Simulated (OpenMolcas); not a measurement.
# Ho²⁺ among point charges: CASSCF levels and susceptibility

How does a field of 6 point charges split the states of Ho²⁺, and what χT follows?

Program: OpenMolcas 26.06. Level of theory: state-averaged CASSCF, spin-orbit coupling by RASSI with atomic mean-field integrals. These are calculated values, not measurements, unless marked.

**1. What is computed**

```
Species                           : Ho²⁺ (holmium, Z = 67, 65 electrons)
Basis                             : ANO-RCC-VTZP [8s7p5d3f2g1h], 104 functions
Scalar Hamiltonian                : DKH2, point nucleus
Inactive shells                   : 1s 2s 2p 3s 3p 3d 4s 4p 4d 5s 5p
Active space                      : 11 electrons in 7 orbitals (4f)
Some configurations of this space : 4f¹¹
Orbitals                          : optimised for the highest spin of each parity, averaged over all roots
```

Outer shells as boxes (Hund's rule):

4f11
```
4f [↑↓][↑↓][↑↓][↑↓][↑ ][↑ ][↑ ]
```

The ion sits among 6 point charges of -1 e arranged as a trigonal antiprism (D3d), 2.69 Å from the ion, with a polar angle of 49.8° against the regular 54.74°.

The work runs as a chain of OpenMolcas steps in one folder; each step below is one input file. Labels, J, g values, rates, χT and fits are worked out afterwards by a script from the matrices that RASSI stores. The input lists half of the charges; inversion (Group=XYZ) makes the rest.

**2. Basis and integrals**

The input, a.inp:

```
&GATEWAY
Coord
1

Ho 0.0 0.0 0.0
Basis=ANO-RCC-VTZP
Group=XYZ
NoMove
AngMom=0.0 0.0 0.0
AMFI
XField
3 Angstrom 0
0.000000 2.054896 1.735944 -1.000000
1.779592 -1.027448 1.735944 -1.000000
1.779592 1.027448 -1.735944 -1.000000
&SEWARD
```

The program printed:

```text
Basis set label: HO.ANO-RCC...8S7P5D3F2G1H.

      Electronic valence basis set:
      ------------------
      Associated Effective Charge  67.000000 au
      Associated Actual Charge     67.000000 au
      Nuclear Model: Point charge

      Shell  nPrim  nBasis  Cartesian Spherical Contaminant
         s      25       8        X
         p      22       7        X
         d      15       5                 X
         f      11       3                 X
         g       4       2                 X
         h       2       1                 X
                  Relativistic Douglas-Kroll-Hess integrals:
                    - DKH order of Hamiltonian: 2
                    - DKH order of Properties : 0
                  Atomic mean-field integrals
```

**3. Reference wave functions, quartets of odd parity, 35 roots**

The input, a.inp:

```
&RASSCF
FileOrb=start.orb
Symmetry=2
Spin=4
nActEl=11 0 0
Inactive=15 12
Ras2=0 7
CIRoot=35 35 1
SDav=35
CIMx=300
Iter=120 100
PrWF=0.3
OrbListing=Nothing
MaxOrb=0
>>> COPY $Project.JobIph JOB001
```

start.orb holds the contracted functions of the basis, ordered by shell, or the orbitals of the step before.

The program printed, cut to the lines that bear on the results:

```text
[...]
      Number of active orbitals                  7
[...]
      Spin quantum number                      1.5
[...]
      Active orbitals                            0   7
[...]
      Number of CSFs                            35
      Number of root(s) required                35
[...]
      Convergence after 11 iterations
[...]
      Natural orbitals and occupation numbers for root  1
      sym 2:   1.747781   1.328210   1.829568   1.211222   1.829569   1.328210   1.725440
      Natural orbitals and occupation numbers for root  2
      sym 2:   1.614736   1.573423   1.795937   1.205084   1.963608   1.420339   1.426871
      Natural orbitals and occupation numbers for root  3
      sym 2:   1.962749   1.210474   1.625690   1.579476   1.424479   1.405530   1.791602
::    RASSCF root number  1 Total energy: -12606.61700954
::    RASSCF root number  2 Total energy: -12606.61693717
::    RASSCF root number  3 Total energy: -12606.61693717
[...]
::    RASSCF root number 27 Total energy: -12606.49633188
::    RASSCF root number 28 Total energy: -12606.49573480
::    RASSCF root number 29 Total energy: -12606.49573480
::    RASSCF root number 30 Total energy: -12606.49572331
```

**4. Reference wave functions, doublets of odd parity, 112 roots**

The input, a.inp:

```
&RASSCF
FileOrb=start.orb
Symmetry=2
Spin=2
nActEl=11 0 0
Inactive=15 12
Ras2=0 7
CIRoot=112 112 1
SDav=112
CIMx=300
Iter=120 100
PrWF=0.3
OrbListing=Nothing
MaxOrb=0
CIOnly
>>> COPY $Project.JobIph JOB002
```

The program printed, cut to the lines that bear on the results:

```text
[...]
      Number of active orbitals                  7
[...]
      Spin quantum number                      0.5
[...]
      Active orbitals                            0   7
[...]
      Number of CSFs                           112
      Number of root(s) required               112
[...]
      Natural orbitals and occupation numbers for root  1
      sym 2:   1.607428   1.562774   1.536017   1.578376   1.545317   1.559263   1.610823
      Natural orbitals and occupation numbers for root  2
      sym 2:   1.607875   1.563228   1.539228   1.576456   1.539884   1.562814   1.610516
      Natural orbitals and occupation numbers for root  3
      sym 2:   1.596934   1.571457   1.591607   1.503004   1.592942   1.557381   1.586674
::    RASSCF root number  1 Total energy: -12606.54177312
::    RASSCF root number  2 Total energy: -12606.54177312
::    RASSCF root number  3 Total energy: -12606.54176958
[...]
::    RASSCF root number 27 Total energy: -12606.50385174
::    RASSCF root number 28 Total energy: -12606.50332296
::    RASSCF root number 29 Total energy: -12606.50332296
::    RASSCF root number 30 Total energy: -12606.50275263
```

CIOnly: the orbitals of an earlier block are kept, and only the CI is solved.

**5. RASSI: spin-orbit coupling between the states**

The input, a.inp:

```
&RASSI
NrOfJobIphs=2 35 73
1 2 3 4 5 6 7 8 9 10 11 12 13 14 15 16 17 18 19 20 21 22 23 24 25 26 27
28 29 30 31 32 33 34 35
1 2 3 4 5 6 7 8 9 10 11 12 13 14 15 16 17 18 19 20 21 22 23 24 25 26 27
28 29 30 31 32 33 34 35 36 37 38 39 40 41 42 43 44 45 46 47 48 49 50 51
52 53 54 55 56 57 58 59 60 61 62 63 64 65 66 67 68 69 70 71 72 73
IphNames
JOB001
JOB002
EJob
SpinOrbit
DIPRint=1.0
SOCoupling=1000.0
Subsets=2
Property=9
'ANGMOM' 1 'ANGMOM' 2 'ANGMOM' 3 'MLTPL  1' 1 'MLTPL  1' 2 'MLTPL  1' 3
'AMFI' 1 'AMFI' 2 'AMFI' 3
SOProperty=3
'ANGMOM' 1 'ANGMOM' 2 'ANGMOM' 3
```

The program printed:

```text
SPIN-FREE ENERGIES:
  (Shifted by EMIN (a.u.) =     -12606.6170095438)

 SF State       Relative EMIN(au)   Rel lowest level(eV)    D:o, cm**(-1)      L_eff

     1             0.0000000000        0.0000000000              0.0000         6.0
     2             0.0000723734        0.0019693795             15.8841         6.0
     3             0.0000723734        0.0019693795             15.8841         6.0
     4             0.0002683190        0.0073013315             58.8892         6.0
     5             0.0002683190        0.0073013315             58.8892         6.0
     6             0.0005420685        0.0147504353            118.9703         6.0
     7             0.0005568469        0.0151525763            122.2138         6.0
     8             0.0009406973        0.0255976780            206.4592         6.0
     9             0.0009406973        0.0255976780            206.4592         6.0
    10             0.0011567342        0.0314763417            253.8738         6.0
    11             0.0011567342        0.0314763417            253.8738         6.0
    12             0.0012083955        0.0328821154            265.2121         6.0
    13             0.0012116261        0.0329700270            265.9212         6.0
    36             0.0752364254        2.0472874308          16512.4867         5.0
    37             0.0752364254        2.0472874308          16512.4867         5.0
    38             0.0752399668        2.0473837980          16513.2640         5.0
    39             0.0752399668        2.0473837980          16513.2640         5.0
    40             0.0753171541        2.0494841718          16530.2046         5.0
    41             0.0753426738        2.0501785987          16535.8056         5.0
    42             0.0754454355        2.0529748868          16558.3592         5.0
    43             0.0754454355        2.0529748868          16558.3592         5.0
    44             0.0755300832        2.0552782673          16576.9372         5.0
    45             0.0755300832        2.0552782673          16576.9372         5.0
    46             0.0755617080        2.0561388206          16583.8780         5.0
    14             0.0761015219        2.0708279061          16702.3535         3.0
    15             0.0761757399        2.0728474802          16718.6424         3.0
    16             0.0770140128        2.0956580498          16902.6221         0.0
    17             0.0771364043        2.0989884898          16929.4839         3.0
    18             0.0771364043        2.0989884898          16929.4839         3.0
    19             0.0774824923        2.1084060244          17005.4414         3.0
    20             0.0774824923        2.1084060244          17005.4414         3.0
    21             0.0775117089        2.1092010499          17011.8537         3.0
    47             0.0996420211        2.7113975227          21868.8959         4.0
    48             0.0996420211        2.7113975227          21868.8959         4.0
    49             0.1000117182        2.7214574924          21950.0350         4.0
    50             0.1000198320        2.7216782809          21951.8158         4.0
    51             0.1004162224        2.7324646136          22038.8134         4.0
    52             0.1004162224        2.7324646136          22038.8134         4.0
    53             0.1007212933        2.7407660143          22105.7687         4.0
    54             0.1007212933        2.7407660143          22105.7687         4.0
Eigenvalues of complex Hamiltonian:
   -----------------------------------
  (Shifted by EMIN (a.u.) =     -12606.6170095438)

 SO State       Relative EMIN(au)   Rel lowest level(eV)    D:o, cm**(-1)     J-value

     1            -0.0307836572        0.0000000000              0.0000         7.4
     2            -0.0307836572        0.0000000000              0.0000         7.4
     3            -0.0306968473        0.0023622156             19.0526         7.3
     4            -0.0306968473        0.0023622156             19.0526         7.3
     5            -0.0305339696        0.0067943439             54.8001         7.0
     6            -0.0305339696        0.0067943439             54.8001         7.0
     7            -0.0303168312        0.0127029804            102.4564         6.5
     8            -0.0303168312        0.0127029804            102.4564         6.5
     9            -0.0300687620        0.0194532874            156.9013         5.8
    10            -0.0300687620        0.0194532874            156.9013         5.8
    11            -0.0297874523        0.0271081158            218.6417         5.4
    12            -0.0297874523        0.0271081158            218.6417         5.4
    13            -0.0296405859        0.0311045537            250.8751         4.5
    14            -0.0296405859        0.0311045537            250.8751         4.5
    15            -0.0296102831        0.0319291354            257.5258         3.1
    16            -0.0296102831        0.0319291354            257.5258         3.1
    17            -0.0054538173        0.6892600547           5559.2573         6.4
    18            -0.0054538173        0.6892600547           5559.2573         6.4
    19            -0.0053595326        0.6918256745           5579.9504         6.3
    20            -0.0053595326        0.6918256745           5579.9504         6.3
    21            -0.0051831037        0.6966265495           5618.6720         6.0
    22            -0.0051831037        0.6966265495           5618.6720         6.0
    23            -0.0049471903        0.7030460784           5670.4490         5.5
    24            -0.0049471903        0.7030460784           5670.4490         5.5
    25            -0.0046859882        0.7101537491           5727.7763         4.9
    26            -0.0046859882        0.7101537491           5727.7763         4.9
    27            -0.0045002847        0.7152070005           5768.5335         3.9
    28            -0.0045002847        0.7152070005           5768.5335         3.9
    29            -0.0044217335        0.7173444860           5785.7735         2.4
    30            -0.0044217335        0.7173444860           5785.7735         2.4
    31             0.0108519482        1.1329625381           9137.9591         5.4
    32             0.0108519482        1.1329625381           9137.9591         5.4
    33             0.0109529774        1.1357116833           9160.1325         5.3
    34             0.0109529774        1.1357116833           9160.1325         5.3
    35             0.0111394386        1.1407855518           9201.0560         4.9
    36             0.0111394386        1.1407855518           9201.0560         4.9
    37             0.0113738066        1.1471630284           9252.4938         4.4
    38             0.0113738066        1.1471630284           9252.4938         4.4
    39             0.0115731423        1.1525872303           9296.2429         3.5
    40             0.0115731423        1.1525872303           9296.2429         3.5
    41             0.0116948220        1.1558983044           9322.9486         2.0
Weights of the five most important spin-orbit-free states for each spin-orbit state.

 SO State  Total energy (au)           Spin-free states, spin, and weights
 -------------------------------------------------------------------------------------------------------
    1        -0.030784       1 1.5  0.4164    2 1.5  0.2381    3 1.5  0.2381    4 1.5  0.0395    5 1.5  0.0395
    2        -0.030784       1 1.5  0.4164    2 1.5  0.2381    3 1.5  0.2381    4 1.5  0.0395    5 1.5  0.0395
    3        -0.030697       3 1.5  0.2304    2 1.5  0.2304    1 1.5  0.1878    4 1.5  0.1371    5 1.5  0.1371
    4        -0.030697       3 1.5  0.2304    2 1.5  0.2304    1 1.5  0.1878    4 1.5  0.1371    5 1.5  0.1371
    5        -0.030534       5 1.5  0.2351    4 1.5  0.2351    3 1.5  0.1359    2 1.5  0.1359    6 1.5  0.0980
    6        -0.030534       5 1.5  0.2351    4 1.5  0.2351    3 1.5  0.1359    2 1.5  0.1359    6 1.5  0.0980
    7        -0.030317       6 1.5  0.2163    7 1.5  0.2155    5 1.5  0.1908    4 1.5  0.1908    9 1.5  0.0658
    8        -0.030317       6 1.5  0.2163    7 1.5  0.2155    5 1.5  0.1908    4 1.5  0.1908    9 1.5  0.0658
    9        -0.030069       6 1.5  0.2629    7 1.5  0.2608    8 1.5  0.1829    9 1.5  0.1829   11 1.5  0.0365
   10        -0.030069       6 1.5  0.2629    7 1.5  0.2608    8 1.5  0.1829    9 1.5  0.1829   11 1.5  0.0365
   11        -0.029787       8 1.5  0.2986    9 1.5  0.2986   10 1.5  0.1709   11 1.5  0.1709   12 1.5  0.0187
   12        -0.029787       8 1.5  0.2986    9 1.5  0.2986   10 1.5  0.1709   11 1.5  0.1709   12 1.5  0.0187
```

These steps: 38 s of run time, 1 thread, shared host.

Spin-free states, with their symmetry labels:

```csv
state,degeneracy,E (cm-1),free-ion L (%)
4A1,1,0,I (100)
4E,2,16,I (100)
4E,2,59,I (100)
4A1,1,119,I (100)
4A2,1,122,I (100)
4E,2,206,I (100)
4E,2,254,I (100)
4A1,1,265,I (100)
4A2,1,266,I (100)
2E,2,16512,H (100)
2E,2,16513,H (100)
2A2,1,16530,H (100)
2A1,1,16536,H (100)
2E,2,16558,H (100)
2E,2,16577,H (100)
2A2,1,16584,H (100)
4A2,1,16702,F (100)
4A1,1,16719,F (100)
4A1,1,16903,S (100)
4E,2,16929,F (100)
4E,2,17005,F (100)
4A2,1,17012,F (100)
2E,2,21869,G (100)
2A1,1,21950,G (100)
```

With spin-orbit coupling:

| E (cm-1) | Degeneracy | Label | 2S+1 | J | abs mJ (%) | g |
| --- | --- | --- | --- | --- | --- | --- |
| 0.0 | 2 | E1/2 | 4 | 7.50 | 1/2 (93) | 1.25 9.53 9.53 |
| 19.1 | 2 | E3/2 | 4 | 7.50 | 3/2 (95) | 0.00 0.00 3.97 |
| 54.8 | 2 | E1/2 | 4 | 7.50 | 5/2 (90) | 0.16 0.16 6.23 |
| 102.5 | 2 | E1/2 | 4 | 7.50 | 7/2 (87) | 0.09 0.09 8.78 |
| 156.9 | 2 | E3/2 | 4 | 7.50 | 9/2 (82) | 0.00 0.00 11.41 |
| 218.6 | 2 | E1/2 | 4 | 7.50 | 11/2 (94) | 0.04 0.04 12.71 |
| 250.9 | 2 | E1/2 | 4 | 7.50 | 13/2 (91) | 0.04 0.04 14.90 |
| 257.5 | 2 | E3/2 | 4 | 7.50 | 15/2 (87) | 0.00 0.00 16.98 |
| 5559 | 2 | E1/2 | 4 | 6.50 | 1/2 (94) | 1.13 7.71 7.71 |
| 5580 | 2 | E3/2 | 4 | 6.50 | 3/2 (96) | 0.00 0.00 3.59 |
| 5619 | 2 | E1/2 | 4 | 6.50 | 5/2 (93) | 0.39 0.39 5.63 |
| 5670 | 2 | E1/2 | 4 | 6.50 | 7/2 (92) | 0.44 0.44 7.87 |
| 5728 | 2 | E3/2 | 4 | 6.50 | 9/2 (96) | 0.00 0.00 9.72 |
| 5769 | 2 | E1/2 | 4 | 6.50 | 11/2 (96) | 0.00 0.00 11.88 |
| 5786 | 2 | E1/2 | 4 | 6.50 | 13/2 (95) | 0.00 0.00 14.06 |
| 9138 | 2 | E1/2 | 4 | 5.50 | 1/2 (96) | 0.99 5.84 5.84 |
| 9160 | 2 | E3/2 | 4 | 5.50 | 3/2 (98) | 0.00 0.00 3.08 |
| 9201 | 2 | E1/2 | 4 | 5.50 | 5/2 (96) | 0.23 0.23 4.89 |
| 9252 | 2 | E1/2 | 4 | 5.50 | 7/2 (98) | 0.27 0.27 6.68 |
| 9296 | 2 | E3/2 | 4 | 5.50 | 9/2 (98) | 0.00 0.00 8.62 |
| 9323 | 2 | E1/2 | 4 | 5.50 | 11/2 (98) | 0.00 0.00 10.59 |
| 11630 | 2 | E1/2 | 4 | 4.50 | 1/2 (96) | 0.82 3.82 3.82 |
| 11663 | 2 | E3/2 | 4 | 4.50 | 3/2 (94) | 0.00 0.00 2.55 |
| 11727 | 2 | E1/2 | 4 | 4.50 | 5/2 (99) | 0.08 0.08 3.76 |

The table of states holds 24 of 69 computed; the rest, higher up, is left out. Principal g values are given for doublets only; a zero marks a field direction without first-order Zeeman splitting.

Powder χT (cm³ K/mol): 6.54 at 2 K, 7.74 at 5 K, 9.13 at 10 K, 10.21 at 20 K, 10.97 at 50 K, 11.25 at 100 K, 11.34 at 150 K, 11.38 at 200 K, 11.40 at 250 K, 11.42 at 300 K.

Orbitals of the lowest block (energies include the constant potential of the surroundings):

```csv
shell,space,energy (hartree),mean occupation,⟨r²⟩ (bohr²)
1s,inactive,-2050.4964,2.000,0.000555
2s,inactive,-347.2229,2.000,0.00908
2p,inactive,-308.2010,6.000,0.00737
3s,inactive,-78.9952,2.000,0.0600
3p,inactive,-66.7549,6.000,0.0602
3d,inactive,-50.8078,10.000,0.0506
4s,inactive,-15.9971,2.000,0.305
4p,inactive,-11.8591,6.000,0.344
4d,inactive,-6.0728,10.000,0.417
4f,RAS2,,11.000,0.862
5s,inactive,-1.5758,2.000,1.92
5p,inactive,-0.5094,6.000,2.65
```

**6. Summary of results**

```
                                            quantity                              value
                                              method                             CASSCF
                              spin-free ground state    4A1, 1-fold in its orbital part
first state of the same spin within the active space                    4E at 15.9 cm⁻¹
                                        lowest level  2-fold E1/2, g = 1.25, 9.53, 9.53
                                          next level                          19.1 cm⁻¹
                                         χT at 300 K                    11.42 cm³ K/mol
                           effective moment at 300 K                            9.56 μB
```

**Reading.** The spin-free ground state (4A1) comes to 100 % from free-ion I terms and keeps the highest spin of the shell. The doublets rest on orbitals optimised for another spin in at least one step, which raises them against the optimised states. Not all states of the active space went into the spin-orbit step. High states of lower spin are left out of the spin-orbit mixing, and CASSCF puts spin-flip levels too high. This is an electrostatic model: the charges have no orbitals.

Run time: the OpenMolcas run behind this took 38 s of wall time on one thread (processor not recorded).
